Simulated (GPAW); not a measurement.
Runs of GPAW 26.7.0 on TaReSe4. It takes space group P-6m2 (No. 187, hexagonal). The conventional cell has a = 3.454 Å, b = 3.454 Å, c = 12.922 Å, α = 90.00°, β = 90.00°, γ = 120.00°. Re (site symmetry -6m2) is surrounded by 6 Se at 2.54 Å. Ta (site symmetry -6m2) has 6 Se at 2.61 Å as nearest neighbours. Se (site symmetry 3m) has 3 Ta at 2.61 Å as nearest neighbours. Se (site symmetry 3m) has 3 Re at 2.54 Å as nearest neighbours. The cell comes from a database or a generator and needn't be the stable form of this composition.

```csv
task,level,potentials or basis,U,k mesh,band path,band points,ranks,pressure (GPa),largest force (eV/Å)
band structure,PBEsol,"PAW data sets generated in the run's folder for this functional, pw",-,7 × 7 × 2,"GMKGALHA,LM,KH",100,-,-5.1,0.51
band structure,LDA,"the program's PAW data sets (release 1.2.1) made for this functional, pw",-,6 × 6 × 2,"GMKGALHA,LM,KH",80,-,-7.6,(a)
band structure,PBEsol+U,"PAW data sets generated in the run's folder for this functional, pw",Re d U = 6 eV,7 × 7 × 2,"GMKGALHA,LM,KH",100,-,-3.5,0.34
band structure,PBEsol+U,"PAW data sets generated in the run's folder for this functional, pw",Re d U = 1 eV,7 × 7 × 2,"GMKGALHA,LM,KH",100,-,-5.1,0.52
band structure,PBEsol+U,"PAW data sets generated in the run's folder for this functional, pw",Re d U = 3 eV,7 × 7 × 2,"GMKGALHA,LM,KH",100,-,(b),0.54
band structure,PBEsol,"PAW data sets generated in the run's folder for this functional, pw",-,6 × 6 × 2,"GMKGALHA,LM,KH",80,-,-4.9,0.62
band structure,PBEsol+U,"PAW data sets generated in the run's folder for this functional, pw",Re d U = 4 eV,7 × 7 × 2,"GMKGALHA,LM,KH",100,-,-4.4,0.50
band structure,r2SCAN,"GPAW PAW data sets (gpaw-data 1.2.1), pw",-,6 × 6 × 2,"GMKGALHA,LM,KH",80,4,-2.5,0.66
single point,PBEsol,"PAW data sets generated in the run's folder for this functional, pw",-,9 × 9 × 2,-,-,-,-5.0,0.53
band structure,PBEsol+U,"PAW data sets generated in the run's folder for this functional, pw",Re d U = 2 eV,7 × 7 × 2,"GMKGALHA,LM,KH",100,-,-5.0,0.54
```

Alike in all rows: no spin polarisation; cell as given; cutoff (eV) 600; smearing fermi-dirac 0.05 eV.

**Question.** Estimate the missing entries.

**Answer.** (a) 0.86; (b) -4.8.

Caveats: this functional lacks dispersion, which binds the layers, so the pressure and a relaxed spacing across them are unreliable (some runs); U without spin polarisation on a metal has little footing (some runs); the PAW data sets were made with another functional, which shifts forces and pressure a little (some runs).

Not every run made on this cell is shown here.

Wall time of the runs with 6 atoms in the input: PBEsol single point, 1.7 min on one thread; r2SCAN band structure, 2.2 min on 4 MPI ranks; LDA band structure, 6.6 min on one thread; PBEsol band structure (2 runs), 5.4 to 8.4 min each on one thread; PBEsol+U band structure (5 runs), 8 to 8.5 min each on one thread. They ran on various Arm Neoverse and Intel Xeon processors. The times give a sense of scale, and aren't a controlled comparison. The hosts were shared, so the times are rough.
